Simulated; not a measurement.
# GeSbTe3: relaxation and set-up runs

Aim: relax GeSbTe3, then run the references that a scan would need.

Program: an electronic-structure code. Level of theory: DFT PBEsol, scalar-relativistic, plane waves, PAW. These are calculated values, not measurements.

**1. The starting structure**

The structure is trigonal, space group R3m (No. 160). Conventional cell: a = 4.207 Å, b = 4.207 Å, c = 29.614 Å, α = 90.00°, β = 90.00°, γ = 120.00°. Around Ge (site symmetry 3m) lie 6 Te at 2.86 to 3.14 Å. Sb (site symmetry 3m) is surrounded by 6 Te at 3.04 to 3.12 Å. Around Te (site symmetry 3m) lie 3 Sb at 3.12 Å and 3 Ge at 3.14 Å. Te (site symmetry 3m) has 3 Sb at 3.04 Å in its first shell of neighbours. Te (site symmetry 3m) is surrounded by 3 Ge at 2.86 Å.

As a file:

```cif
data_structure
_symmetry_space_group_name_H-M 'R3m:H'
_symmetry_Int_Tables_number 160
_cell_length_a 4.2070
_cell_length_b 4.2070
_cell_length_c 29.6144
_cell_angle_alpha 90.000
_cell_angle_beta 90.000
_cell_angle_gamma 120.000
_cell_volume 453.91
loop_
_atom_site_label
_atom_site_type_symbol
_atom_site_symmetry_multiplicity
_atom_site_Wyckoff_symbol
_atom_site_fract_x
_atom_site_fract_y
_atom_site_fract_z
_atom_site_occupancy
Ge1 Ge 3 a 0.33333 0.66667 0.26449 1
Sb1 Sb 3 a 0.33333 0.66667 0.06437 1
Te1 Te 3 a 0.66667 0.33333 0.33169 1
Te2 Te 3 a 0.66667 0.33333 0.12591 1
Te3 Te 3 a 0.00000 0.00000 0.21354 1
```

The structure comes from the Materials Project (structure only).

**2. A first look at the start**

input.yaml reads:

```yaml
crystal:
  lattice:
    - [2.1034800504, 1.2144447733, 9.8714625907]
    - [-2.1034800504, 1.2144447733, 9.8714625907]
    - [0.0, -2.4288895466, 9.8714625907]
  atoms:
    - { symbol: Ge, position: [0.597823, 0.597823, 0.597823] }
    - { symbol: Sb, position: [0.3977, 0.3977, 0.3977] }
    - { symbol: Te, position: [0.99836, 0.99836, 0.99836] }
    - { symbol: Te, position: [0.792575, 0.792575, 0.792575] }
    - { symbol: Te, position: [0.213543, 0.213543, 0.213543] }
basis:
  ecutwfc: 420
kpoints:
  mp_grid: { grid: [6, 6, 6] }
hamiltonian:
  xc: pbesol
  pseudopotentials: { kind: paw, paw: { folder: soft_1 } }
scf:
  occupations: { method: gaussian, width: 0.1 }
output:
  forces: true
  stress: true
  eigenvalues: true
```

Run with:

```console
> dft run input.yaml --threads 2 --pin off --max-ram 4096MiB --backend cpu --events-out ev --progress --plain --runs-dir out
```

Log, shortened:

```text
[...]
SCF converged after 10 iterations
Free energy (F): -31366.804628 eV
[...]
E sigma→0 (E₀):  -31366.797829 eV
Entropy (-TS):   -0.013599 eV (-2.720 meV/atom)
Fermi energy:    8.788064 eV
[...]
--- Forces (eV/Å), atoms counted from 1 ---
  atom   1  Ge     0.00000000    -0.00000000     0.04071840
  atom   2  Sb     0.00000000     0.00000000     0.01763648
  atom   3  Te     0.00000000     0.00000000    -0.07114920
  atom   4  Te     0.00000000    -0.00000000    -0.11957436
  atom   5  Te     0.00000000     0.00000000     0.13237952
[...]
--- Stress (GPa, compression-positive) ---
       -2.528315       0.000000      -0.000000
        0.000000      -2.528315      -0.000000
        0.000000      -0.000000      -2.531487
  P = ⅓ Tr σ = -2.5294 GPa (-25.294 kbar)
--- Band table (eV; the first three rows and the last of 32) ---
[...]
```

Run time: 22 s. Hardware: 2 threads of Arm Neoverse N1, shared host; peak memory 0.48 GiB.

From the probe: pressure -2.5 GPa, largest force 0.13 eV/Å, gap on this mesh none (metal). The gap decides the next run's mesh: 12×12×12 points.

(Continued in part 2 of 3.)
